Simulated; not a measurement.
# Co4Ge: pulling the crystal apart, part 3 of 4

This session takes Co4Ge and sets out to open the crystal across a (0 0 1) plane.

DFT PBE, scalar-relativistic, plane waves, PAW. Earlier steps stand in the parts before.

## Step 5: At d = 3.00 Å

The input, input.yaml:

```yaml
crystal:
  lattice:
    - [-2.6226080515, 0.0, 0.0]
    - [-1.3113040257, -2.2712451968, 0.0]
    - [0.0, -1.0e-10, 32.6940819449]
  atoms:
    - { symbol: Co, position: [0.6666666667, 0.6666666667, 0.6363545957], spin: 1.53 }
    - { symbol: Co, position: [1.0, 0.0, 0.3336078377], spin: 1.53 }
    - { symbol: Co, position: [0.3333333333, 0.3333333333, 0.0308610797], spin: 1.53 }
    - { symbol: Co, position: [0.6666666667, 0.6666666667, 0.0900771473], spin: 1.98 }
    - { symbol: Co, position: [1.0, 1.0, 0.6955706633], spin: 1.98 }
    - { symbol: Co, position: [0.3333333333, 0.3333333333, 0.3928239053], spin: 1.98 }
    - { symbol: Co, position: [0.6666666667, 0.6666666667, 0.4536560301], spin: 1.98 }
    - { symbol: Co, position: [1.0, 1.0, 0.1509092721], spin: 1.98 }
    - { symbol: Co, position: [0.3333333333, 0.3333333333, 0.7564027881], spin: 1.98 }
    - { symbol: Co, position: [0.6666666667, 0.6666666667, 0.8156188557], spin: 1.53 }
    - { symbol: Co, position: [1.0, 1.0, 0.5128720977], spin: 1.53 }
    - { symbol: Co, position: [0.3333333333, 0.3333333333, 0.2101253397], spin: 1.53 }
    - { symbol: Ge, position: [0.6666666667, 0.6666666667, 0.2718665887] }
    - { symbol: Ge, position: [1.0, 0.0, 0.8773601047] }
    - { symbol: Ge, position: [0.3333333333, 0.3333333333, 0.5746133467] }
basis:
  ecutwfc: 420
kpoints:
  mp_grid: { grid: [20, 20, 2] }
hamiltonian:
  xc: pbe
scf:
  occupations: { method: gaussian, width: 0.15 }
output:
  forces: true
  stress: true
  eigenvalues: true
  populations: true
  write_density: true
  write_potential: true
  elf: true
  volumetric_format: npy
magnetization:
  spin_polarized: true
```

On the command line:

```
$ dft run input.yaml --threads 2 --pin off --max-ram 5120MiB --backend cpu --events-out ev --progress --plain --runs-dir out
```

Output:

```text
Warning: RAYON_NUM_THREADS=2 ignored (pool sized by the plan → 2); use --threads N
[... 9 set-up lines as earlier in the session ...]
Crystal: 15 atoms, lattice volume = 194.745 Å³
Basis set: ecut = 420 eV, 3919 PW (Γ), exchange–correlation on 36×36×450 points (8 copies of the dense FFT grid, shifted against one another)
Bands: 161, of which v1, the nominal top of the filled ones, is band 123 counted from 1 (122 counted from 0)
[... 1 set-up line as earlier in the session ...]
Space group: P3m1 (ITA 156), of the structure as read, at distance tolerance 5.8e-5 Å
Magnetic group: BNS 156.49 (UNI 1279), of the structure as read, at distance tolerance 5.8e-5 Å
k-points: 88 of 800 (time reversal used)
[... 6 set-up lines as earlier in the session ...]
Starting moments: Σ|m| = 21.06 μB on 12 of 15 sites
[... 2 set-up lines as earlier in the session ...]
SCF iter   1: F=—  HF=-74389.764447 eV  |F-HF|=—  |Δ(HF+E_count)|=         —  Δρ=6.83e-2 (↑2.77e-2 ↓6.83e-2)  dr2=1.94e1  dr2_m=1.96e0  M=20.059 μB ∫|m|=21.188 μB  β_m=0.30  ethr=3.10e-3  ⟨swp⟩=5.7  Hψ=94244  notcnv=0  defer=1223
Mixer restart at iter 1: flushing history
preconditioner: auto → Kerker (q_TF=auto, 2.837 Å⁻¹)  [metal: Δε(μ)=0.001 eV  Ē_g=12.089 eV  σ=0.150 eV  W_gap=0.00  n_scr=70 (ndim 8)  ℏωp=32.6 eV  f_vac=0.069  D(μ)=15.60/eV (n_scr^D=200)]
spin=Collinear: Kerker preconditioning applied to the charge; magnetization (m = ρ↑ − ρ↓) channel mixes plain (no charge-response kernel on spin).
SCF iter   2: F=—  HF=-74388.396265 eV  |F-HF|=—  |Δ(HF+E_count)|=    1.37e0  Δρ=3.04e-2 (↑2.41e-2 ↓3.04e-2)  dr2=2.29e1  dr2_m=1.06e0  M=19.693 μB ∫|m|=21.027 μB  β_m=0.39  ethr=3.10e-3  ⟨swp⟩=2.4  Hψ=40074  notcnv=0  defer=3775
SCF iter   3: F=—  HF=-74391.640574 eV  |F-HF|=—  |Δ(HF+E_count)|=    3.24e0  Δρ=2.07e-2 (↑2.07e-2 ↓1.87e-2)  dr2=2.45e1  dr2_m=4.02e-1  M=19.181 μB ∫|m|=20.694 μB  β_m=0.63  ethr=3.10e-3  ⟨swp⟩=1.9  Hψ=30358  notcnv=0  defer=3769
SCF iter   4: F=—  HF=-74396.254093 eV  |F-HF|=—  |Δ(HF+E_count)|=    4.61e0  Δρ=2.41e-2 (↑2.11e-2 ↓2.41e-2)  dr2=2.02e1  dr2_m=3.04e-2  M=18.182 μB ∫|m|=20.088 μB  β_m=0.42  ethr=3.10e-3  ⟨swp⟩=2.0  Hψ=33633  notcnv=0  defer=3769
SCF iter   5: F=—  HF=-74395.953460 eV  |F-HF|=—  |Δ(HF+E_count)|=   3.01e-1  Δρ=1.75e-2 (↑5.60e-3 ↓1.75e-2)  dr2=2.64e0  dr2_m=1.31e-1  M=18.251 μB ∫|m|=20.281 μB  β_m=0.61  ethr=3.10e-3  ⟨swp⟩=2.0  Hψ=39186  notcnv=0  defer=3812
SCF iter   6: F=—  HF=-74395.801264 eV  |F-HF|=—  |Δ(HF+E_count)|=   1.52e-1  Δρ=9.84e-3 (↑7.38e-3 ↓9.84e-3)  dr2=1.83e0  dr2_m=5.01e-2  M=18.318 μB ∫|m|=20.470 μB  β_m=0.30  ethr=1.07e-3  ⟨swp⟩=2.0  Hψ=37701  notcnv=0  defer=3830
SCF iter   7: F=—  HF=-74395.797476 eV  |F-HF|=—  |Δ(HF+E_count)|=   3.79e-3  Δρ=4.29e-3 (↑3.52e-3 ↓4.29e-3)  dr2=6.41e-1  dr2_m=1.49e-2  M=18.404 μB ∫|m|=20.635 μB  β_m=0.50  ethr=7.44e-4  ⟨swp⟩=2.0  Hψ=32380  notcnv=0  defer=3830
SCF iter   8: F=—  HF=-74395.815406 eV  |F-HF|=—  |Δ(HF+E_count)|=   1.79e-2  Δρ=3.51e-3 (↑2.42e-3 ↓3.51e-3)  dr2=5.14e-1  dr2_m=3.77e-3  M=18.646 μB ∫|m|=20.820 μB  β_m=0.66  ethr=2.61e-4  ⟨swp⟩=1.9  Hψ=31555  notcnv=0  defer=3827
SCF iter   9: F=—  HF=-74395.808595 eV  |F-HF|=—  |Δ(HF+E_count)|=   6.81e-3  Δρ=4.08e-3 (↑1.70e-3 ↓4.08e-3)  dr2=3.95e-1  dr2_m=7.31e-3  M=18.564 μB ∫|m|=20.755 μB  β_m=0.75  ethr=2.09e-4  ⟨swp⟩=2.0  Hψ=33286  notcnv=0  defer=3813
[... 9 lines left out ...]
SCF iter  19: F=—  HF=-74395.812866 eV  |F-HF|=—  |Δ(HF+E_count)|=   4.34e-6  Δρ=2.08e-5 (↑1.72e-5 ↓2.08e-5)  dr2=7.15e-6  dr2_m=1.53e-7  M=18.592 μB ∫|m|=20.781 μB  β_m=0.77  ethr=1.30e-8  ⟨swp⟩=2.0  Hψ=36539  notcnv=0  defer=3808
SCF iter  20: F=—  HF=-74395.812868 eV  |F-HF|=—  |Δ(HF+E_count)|=   2.50e-6  Δρ=2.45e-5 (↑1.60e-5 ↓2.45e-5)  dr2=1.17e-5  dr2_m=6.67e-8  M=18.592 μB ∫|m|=20.781 μB  β_m=0.77  ethr=2.90e-9  ⟨swp⟩=2.0  Hψ=36058  notcnv=0  defer=3807
SCF iter  21: F=—  HF=-74395.812869 eV  |F-HF|=—  |Δ(HF+E_count)|=   5.41e-7  Δρ=1.83e-5 (↑1.30e-5 ↓1.83e-5)  dr2=7.99e-6  dr2_m=2.87e-8  M=18.592 μB ∫|m|=20.781 μB  β_m=0.68  ethr=2.90e-9  ⟨swp⟩=2.0  Hψ=34248  notcnv=0  defer=3807
SCF iter  22: F=—  HF=-74395.812869 eV  |F-HF|=—  |Δ(HF+E_count)|=   1.86e-7  Δρ=1.98e-5 (↑1.15e-5 ↓1.98e-5)  dr2=6.34e-6  dr2_m=4.13e-8  M=18.592 μB ∫|m|=20.781 μB  β_m=0.56  ethr=2.90e-9  ⟨swp⟩=2.0  Hψ=33079  notcnv=0  defer=3806
SCF iter  23: F=—  HF=-74395.812869 eV  |F-HF|=—  |Δ(HF+E_count)|=   8.69e-8  Δρ=7.18e-6 (↑4.31e-6 ↓7.18e-6)  dr2=7.24e-7  dr2_m=1.98e-8  M=18.592 μB ∫|m|=20.781 μB  β_m=0.65  ethr=2.58e-9  ⟨swp⟩=1.3  Hψ=29797  notcnv=0  defer=3806
SCF iter  24: F=—  HF=-74395.812869 eV  |F-HF|=—  |Δ(HF+E_count)|=   5.90e-8  Δρ=6.22e-6 (↑2.57e-6 ↓6.22e-6)  dr2=1.89e-7  dr2_m=1.34e-8  M=18.592 μB ∫|m|=20.781 μB  β_m=0.73  ethr=2.94e-10  ⟨swp⟩=1.8  Hψ=32579  notcnv=0  defer=3806
SCF iter  25: F=—  HF=-74395.812869 eV  |F-HF|=—  |Δ(HF+E_count)|=   3.48e-8  Δρ=6.01e-6 (↑4.43e-6 ↓6.01e-6)  dr2=2.09e-7  dr2_m=4.21e-9  M=18.592 μB ∫|m|=20.781 μB  β_m=0.60  ethr=7.67e-11  ⟨swp⟩=2.0  Hψ=48531  notcnv=0  defer=3806
SCF iter  26: F=—  HF=-74395.812869 eV  |F-HF|=—  |Δ(HF+E_count)|=   1.79e-8  Δρ=3.37e-6 (↑1.51e-6 ↓3.37e-6)  dr2=6.07e-8  dr2_m=3.78e-9  M=18.592 μB ∫|m|=20.781 μB  β_m=0.69  ethr=7.67e-11  ⟨swp⟩=2.0  Hψ=46218  notcnv=0  defer=3806
SCF iter  27: F=—  HF=-74395.812869 eV  |F-HF|=—  |Δ(HF+E_count)|=   6.52e-9  Δρ=2.17e-6 (↑1.38e-6 ↓2.17e-6)  dr2=4.07e-8  dr2_m=9.34e-10  M=18.592 μB ∫|m|=20.781 μB  β_m=0.62  ethr=2.47e-11  ⟨swp⟩=2.0  Hψ=49138  notcnv=0  defer=3806
SCF iter  28: F=-74395.812869 eV  HF=-74395.812869 eV  |F-HF|=4.69e-8  |Δ(HF+E_count)|=   1.54e-9  Δρ=2.25e-6 (↑5.68e-7 ↓2.25e-6)  dr2=4.90e-8  dr2_m=1.56e-9  M=18.592 μB ∫|m|=20.781 μB  ethr=1.66e-11  ⟨swp⟩=14.8  Hψ=209856  notcnv=0
SCF 1 converged in 28 iterations: F = -74395.812869 eV  dr2 = 4.90e-8
SCF converged after 28 iterations
Magnetization: 18.5918 μB (132.2959 up, 113.7041 down)
Absolute magnetization: 20.7832 μB (∫|ρ↑−ρ↓|, with the PAW one-centre terms)
Spin contamination: 0.4525 ħ² per cell (⟨S²⟩ above its minimum at these occupations)
Per-site moments (μB) at R_I (Å): [(1.381130678055429, 1.0138478797117396), (1.3908747003275033, 1.0138478797117387), (1.874954609099882, 1.0138478797117387), (1.821778526966927, 1.0138478797117387), (1.7995722709149484, 1.0138478797117396), (1.8010023921950604, 1.0138478797117387), (1.8007259230137287, 1.0138478797117385), (1.7963628900136175, 1.013847879711739), (1.7972114144503528, 1.0138478797117405), (1.35667825147704, 1.0138478797117405), (1.388718653767845, 1.0138478797117385), (1.3831118058033507, 1.013847879711739), (-0.024548993731163267, 1.0408847001999948), (-0.04212412897022012, 1.0408847001999946), (-0.024468255495838295, 1.0408847001999941)]
Free energy (F): -74395.812869 eV
Harris-Foulkes:  -74395.812869 eV  (|F-HF|=4.69e-8)
Internal energy: -74395.627126 eV  (E = F + TS)
E sigma→0 (E₀):  -74395.719998 eV
Entropy (-TS):   -0.185743 eV (-12.383 meV/atom)
Fermi energy:    15.563324 eV
--- Per-component energies (eV) ---
  E_band       = -3732.843815
  E_kinetic    = 5768.660130
  E_local      = -87306.404870  (includes V_loc(G=0)·N_el)
  E_nonlocal   = 6721.325285
  E_hartree    = 40271.769281
  E_xc         = -2131.043320
  E_vxc        = -2650.912625  (∫ρ·V_xc dr)
  E_paw        = -24246.960184  (= ΣΔE_a)
  E_vpaw       = -6809.065795  (= ΣTr[D̂ρ^β])
  E_aug_tail   = 0.001753  (compensation charges beyond the density's cutoff)
  E_ewald      = -13472.975200
  E_smearing   = -0.185743  (= −TS)
  E_closure    = -0.000000  (closes the sum)
  Σ components = -74395.812869   (vs F -74395.812869, Δ=0.00e0)
--- Forces (eV/Å), atoms counted from 1 ---
  atom   1  Co     0.00000000     0.00000000    -0.02105363
  atom   2  Co     0.00000000     0.00000000    -0.00465887
  atom   3  Co     0.00000000    -0.00000000     0.24310437
  atom   4  Co     0.00000000     0.00000000    -0.33234318
  atom   5  Co     0.00000000    -0.00000000     0.01075309
  atom   6  Co     0.00000000    -0.00000000     0.00253222
  atom   7  Co    -0.00000000     0.00000000    -0.00305036
  atom   8  Co    -0.00000000    -0.00000000     0.08276205
  atom   9  Co     0.00000000     0.00000000    -0.00995068
  atom  10  Co    -0.00000000     0.00000000    -0.33661794
  atom  11  Co    -0.00000000    -0.00000000     0.01055732
  atom  12  Co    -0.00000000     0.00000000    -0.00270926
  atom  13  Ge     0.00000000     0.00000000    -0.00805107
  atom  14  Ge    -0.00000000    -0.00000000     0.36156727
  atom  15  Ge     0.00000000    -0.00000000     0.00714451
  max |Σ_I F_I| component: 1.42e-5 eV/Å
--- Stress (GPa, compression-positive) ---
       -1.914445       0.000000       0.000000
        0.000000      -1.914445      -0.000000
        0.000000      -0.000000       0.173929
  P = ⅓ Tr σ = -1.2183 GPa (-12.183 kbar)
--- Band table (eV; the first three rows and the last of 176) ---
  k-point 0 ↑: bands = ["-80.6745", "-80.6616", "-80.6556", "-80.6351", "-80.6335", "-80.6305", "-80.4819", "-80.2189", "-80.2178", "-80.2130", "-80.2105", "-80.1966", "-43.9793", "-43.9521", "-43.9483", "-43.8678", "-43.8678", "-43.8559", "-43.8540", "-43.8540", "-43.8477", "-43.8477", "-43.8265", "-43.8265", "-43.8244", "-43.8244", "-43.8226", "-43.8226", "-43.8157", "-43.8129", "-43.7452", "-43.6391", "-43.6391", "-43.4450", "-43.4450", "-43.4435", "-43.4435", "-43.4416", "-43.4416", "-43.4370", "-43.4370", "-43.4313", "-43.4261", "-43.4240", "-43.4187", "-43.4186", "-43.4119", "-43.4119", "-9.5098", "-9.5098", "-9.5029", "-9.5029", "-9.4402", "-9.4333", "-9.2521", "-9.2521", "-9.2452", "-9.2452", "-9.1710", "-9.1710", "-9.1270", "-8.9322", "-8.9322", "1.2800", "1.2859", "2.1038", "6.9086", "7.0831", "7.4484", "7.7501", "8.2427", "8.9080", "9.3030", "9.8554", "10.3194", "10.5435", "10.7162", "10.7627", "11.9929", "12.0028", "12.1486", "12.7047", "12.7047", "12.7229", "12.7229", "12.7244", "12.7244", "12.7781", "12.7781", "12.7885", "12.7885", "12.7914", "12.7914", "12.9856", "13.0474", "13.0474", "13.0651", "13.0651", "13.0778", "13.0778", "13.1086", "13.1258", "13.1430", "13.1571", "13.1571", "13.1674", "13.1674", "13.1870", "13.1870", "13.1986", "13.2254", "13.7279", "13.7950", "13.7950", "13.8551", "13.8551", "13.8555", "13.8555", "13.8837", "13.8837", "13.9102", "13.9102", "13.9137", "13.9137", "14.2917", "14.2917", "14.3176", "14.3176", "14.3368", "14.3368", "14.3849", "14.6466", "14.6466", "14.6639", "14.6639", "14.6714", "14.6714", "14.6873", "15.7297", "19.3549", "20.0603", "20.1976", "23.1380", "23.7864", "25.7362", "25.9401", "27.8911", "27.8911", "27.8971", "27.8971", "28.5141", "28.5141", "28.5812", "28.8337", "31.5882", "31.7649", "32.3028", "32.3028", "32.3087", "32.3087", "32.8101"]
  k-point 1 ↑: bands = ["-80.6745", "-80.6616", "-80.6556", "-80.6351", "-80.6335", "-80.6305", "-80.4819", "-80.2189", "-80.2178", "-80.2130", "-80.2104", "-80.1966", "-43.9793", "-43.9521", "-43.9483", "-43.8678", "-43.8678", "-43.8559", "-43.8540", "-43.8540", "-43.8477", "-43.8477", "-43.8265", "-43.8265", "-43.8244", "-43.8244", "-43.8226", "-43.8226", "-43.8157", "-43.8129", "-43.7452", "-43.6391", "-43.6391", "-43.4450", "-43.4450", "-43.4435", "-43.4435", "-43.4416", "-43.4416", "-43.4370", "-43.4370", "-43.4313", "-43.4261", "-43.4240", "-43.4187", "-43.4186", "-43.4119", "-43.4119", "-9.5098", "-9.5098", "-9.5029", "-9.5029", "-9.4402", "-9.4333", "-9.2521", "-9.2521", "-9.2452", "-9.2452", "-9.1710", "-9.1710", "-9.1270", "-8.9322", "-8.9322", "1.2800", "1.2859", "2.1038", "6.9083", "7.0840", "7.4451", "7.7559", "8.2353", "8.9249", "9.2809", "9.8734", "10.3049", "10.5506", "10.7147", "10.7630", "11.9928", "12.0030", "12.1483", "12.7047", "12.7047", "12.7229", "12.7229", "12.7244", "12.7244", "12.7781", "12.7781", "12.7885", "12.7885", "12.7914", "12.7914", "12.9856", "13.0474", "13.0474", "13.0651", "13.0651", "13.0778", "13.0778", "13.1088", "13.1262", "13.1422", "13.1571", "13.1571", "13.1674", "13.1674", "13.1870", "13.1870", "13.1999", "13.2239", "13.7378", "13.7950", "13.7950", "13.8551", "13.8551", "13.8555", "13.8555", "13.8837", "13.8837", "13.9102", "13.9102", "13.9137", "13.9137", "14.2917", "14.2917", "14.3176", "14.3176", "14.3368", "14.3368", "14.3437", "14.6466", "14.6466", "14.6639", "14.6639", "14.6714", "14.6714", "14.7272", "15.7200", "19.5004", "19.6941", "20.4535", "22.8960", "24.4297", "24.7455", "26.9831", "27.4829", "27.8911", "27.8911", "27.8971", "27.8971", "28.5141", "28.5141", "30.1244", "30.2651", "32.3029", "32.3029", "32.3089", "32.3089", "32.7705", "32.7826"]
  k-point 2 ↑: bands = ["-80.6739", "-80.6610", "-80.6550", "-80.6347", "-80.6331", "-80.6302", "-80.4815", "-80.2185", "-80.2174", "-80.2126", "-80.2100", "-80.1962", "-43.9780", "-43.9510", "-43.9472", "-43.8757", "-43.8688", "-43.8587", "-43.8550", "-43.8526", "-43.8510", "-43.8488", "-43.8300", "-43.8281", "-43.8272", "-43.8260", "-43.8251", "-43.8232", "-43.8143", "-43.8115", "-43.7455", "-43.6421", "-43.6399", "-43.4483", "-43.4469", "-43.4458", "-43.4450", "-43.4444", "-43.4424", "-43.4404", "-43.4378", "-43.4308", "-43.4258", "-43.4238", "-43.4186", "-43.4184", "-43.4149", "-43.4127", "-9.5116", "-9.5047", "-9.5034", "-9.4965", "-9.4354", "-9.4286", "-9.2563", "-9.2530", "-9.2494", "-9.2461", "-9.1729", "-9.1648", "-9.1222", "-8.9361", "-8.9330", "1.3509", "1.3568", "2.1751", "6.9877", "7.1613", "7.5247", "7.8249", "8.3147", "8.9786", "9.3697", "9.9179", "10.3770", "10.5993", "10.7668", "10.8108", "11.9961", "12.0067", "12.1660", "12.6728", "12.6957", "12.6968", "12.7177", "12.7351", "12.7498", "12.7539", "12.7555", "12.7610", "12.7963", "12.8066", "12.8095", "12.9613", "13.0159", "13.0274", "13.0358", "13.0464", "13.0574", "13.0706", "13.0734", "13.0925", "13.1042", "13.1678", "13.1765", "13.1840", "13.1944", "13.2140", "13.2443", "13.2514", "13.2654", "13.5545", "13.7632", "13.7797", "13.8013", "13.8110", "13.8125", "13.8155", "13.8968", "13.9060", "13.9296", "13.9421", "13.9446", "13.9543", "14.0892", "14.1665", "14.2881", "14.2936", "14.3189", "14.3380", "14.3897", "14.4436", "14.6497", "14.6552", "14.6669", "14.6745", "15.0359", "15.2466", "15.9853", "19.4056", "20.1359", "20.2770", "23.1842", "23.8166", "25.7807", "25.9730", "27.0305", "27.0508", "27.5073", "27.5133", "27.6512", "28.1316", "28.6601", "28.9121", "31.1042", "31.1284", "31.6451", "31.7996", "31.9871", "32.7956", "32.8022"]
  k-point 87 ↓: bands = ["-78.5402", "-78.5247", "-78.5246", "-78.5232", "-78.5213", "-78.4563", "-78.4455", "-78.4427", "-78.4414", "-78.4411", "-78.4358", "-78.2161", "-41.9380", "-41.9292", "-41.9272", "-41.9257", "-41.9223", "-41.9044", "-41.8916", "-41.8911", "-41.8910", "-41.8851", "-41.8777", "-41.8693", "-41.8671", "-41.8635", "-41.8573", "-41.8152", "-41.8100", "-41.8042", "-41.8006", "-41.7988", "-41.7961", "-41.7910", "-41.7872", "-41.7801", "-41.7493", "-41.7427", "-41.7370", "-41.7268", "-41.7190", "-41.7141", "-41.7083", "-41.7076", "-41.7034", "-41.5649", "-41.5476", "-41.5302", "-9.4341", "-9.4274", "-9.3863", "-9.3812", "-9.3795", "-9.3744", "-9.3622", "-9.3555", "-9.2501", "-9.2433", "-9.1014", "-9.0640", "-9.0503", "-9.0427", "-8.9425", "9.4417", "9.4467", "10.2625", "10.5481", "10.5534", "11.4322", "11.5007", "11.5060", "12.3080", "12.6126", "12.6400", "12.6964", "12.7031", "12.7154", "12.7898", "12.7975", "12.8176", "12.8458", "12.8662", "12.8892", "12.9074", "12.9125", "12.9664", "13.0185", "13.0290", "13.0380", "13.2148", "13.2447", "13.2752", "13.3688", "13.4024", "13.5966", "13.9328", "13.9375", "13.9420", "13.9655", "14.0096", "14.0510", "14.5967", "14.6192", "14.6311", "14.6947", "14.7238", "14.7573", "14.7643", "15.3659", "15.4415", "15.4518", "15.6923", "15.6991", "15.7308", "15.7556", "15.7984", "15.8529", "15.9761", "16.1658", "16.2019", "16.2802", "16.2906", "16.3374", "16.3731", "16.4067", "16.4151", "16.4580", "16.4681", "16.4835", "16.5322", "16.5688", "16.6080", "18.9186", "18.9253", "19.0847", "19.9862", "20.0346", "20.1072", "20.2227", "20.2865", "20.4399", "20.8707", "20.9104", "20.9205", "20.9420", "21.1062", "21.2936", "21.4641", "21.6538", "21.8933", "22.3264", "22.4541", "22.6595", "23.0430", "23.1709", "23.5464", "23.8292", "24.0483", "24.1495", "24.3721", "24.5540"]
--- Löwdin populations: 15 sites ---
  site symbol       q [e]    m [muB]
     0     Co     16.7020     1.3603
     1     Co     16.7001     1.3704
     2     Co     16.7923     1.8771
     3     Co     16.7589     1.8168
     4     Co     16.7403     1.7940
     5     Co     16.7406     1.7958
     6     Co     16.7404     1.7954
     7     Co     16.7473     1.7903
     8     Co     16.7423     1.7925
     9     Co     16.7016     1.3450
    10     Co     16.7010     1.3681
    11     Co     16.6991     1.3617
    12     Ge     14.2542    -0.0477
    13     Ge     14.0841    -0.0938
    14     Ge     14.2538    -0.0479
  spilling = 0.010740 (of n_electrons = 246.000000)
Error: SIGTERM received: cancelled ahead of the end of the searches for a lower state and the checks behind the self-consistent cycle: the result that stood is reported, with what was made of it, and may lie above the state on which the run would have ended. A resume of <dir> goes on from the state saved last, or from a result that was left at `state.next`, and makes the searches and checks that nothing else bars: give the resume the same folder of runs
Name the folder of runs with --runs-dir
```

Run time: 6.4 min. Hardware: 2 threads of AMD EPYC 9R45 (Zen 5), shared host.

The SCF converged, but the job hit its time limit in the analysis after it, so its record is incomplete and it isn't used below.

(Part 3 of 4 ends here.)
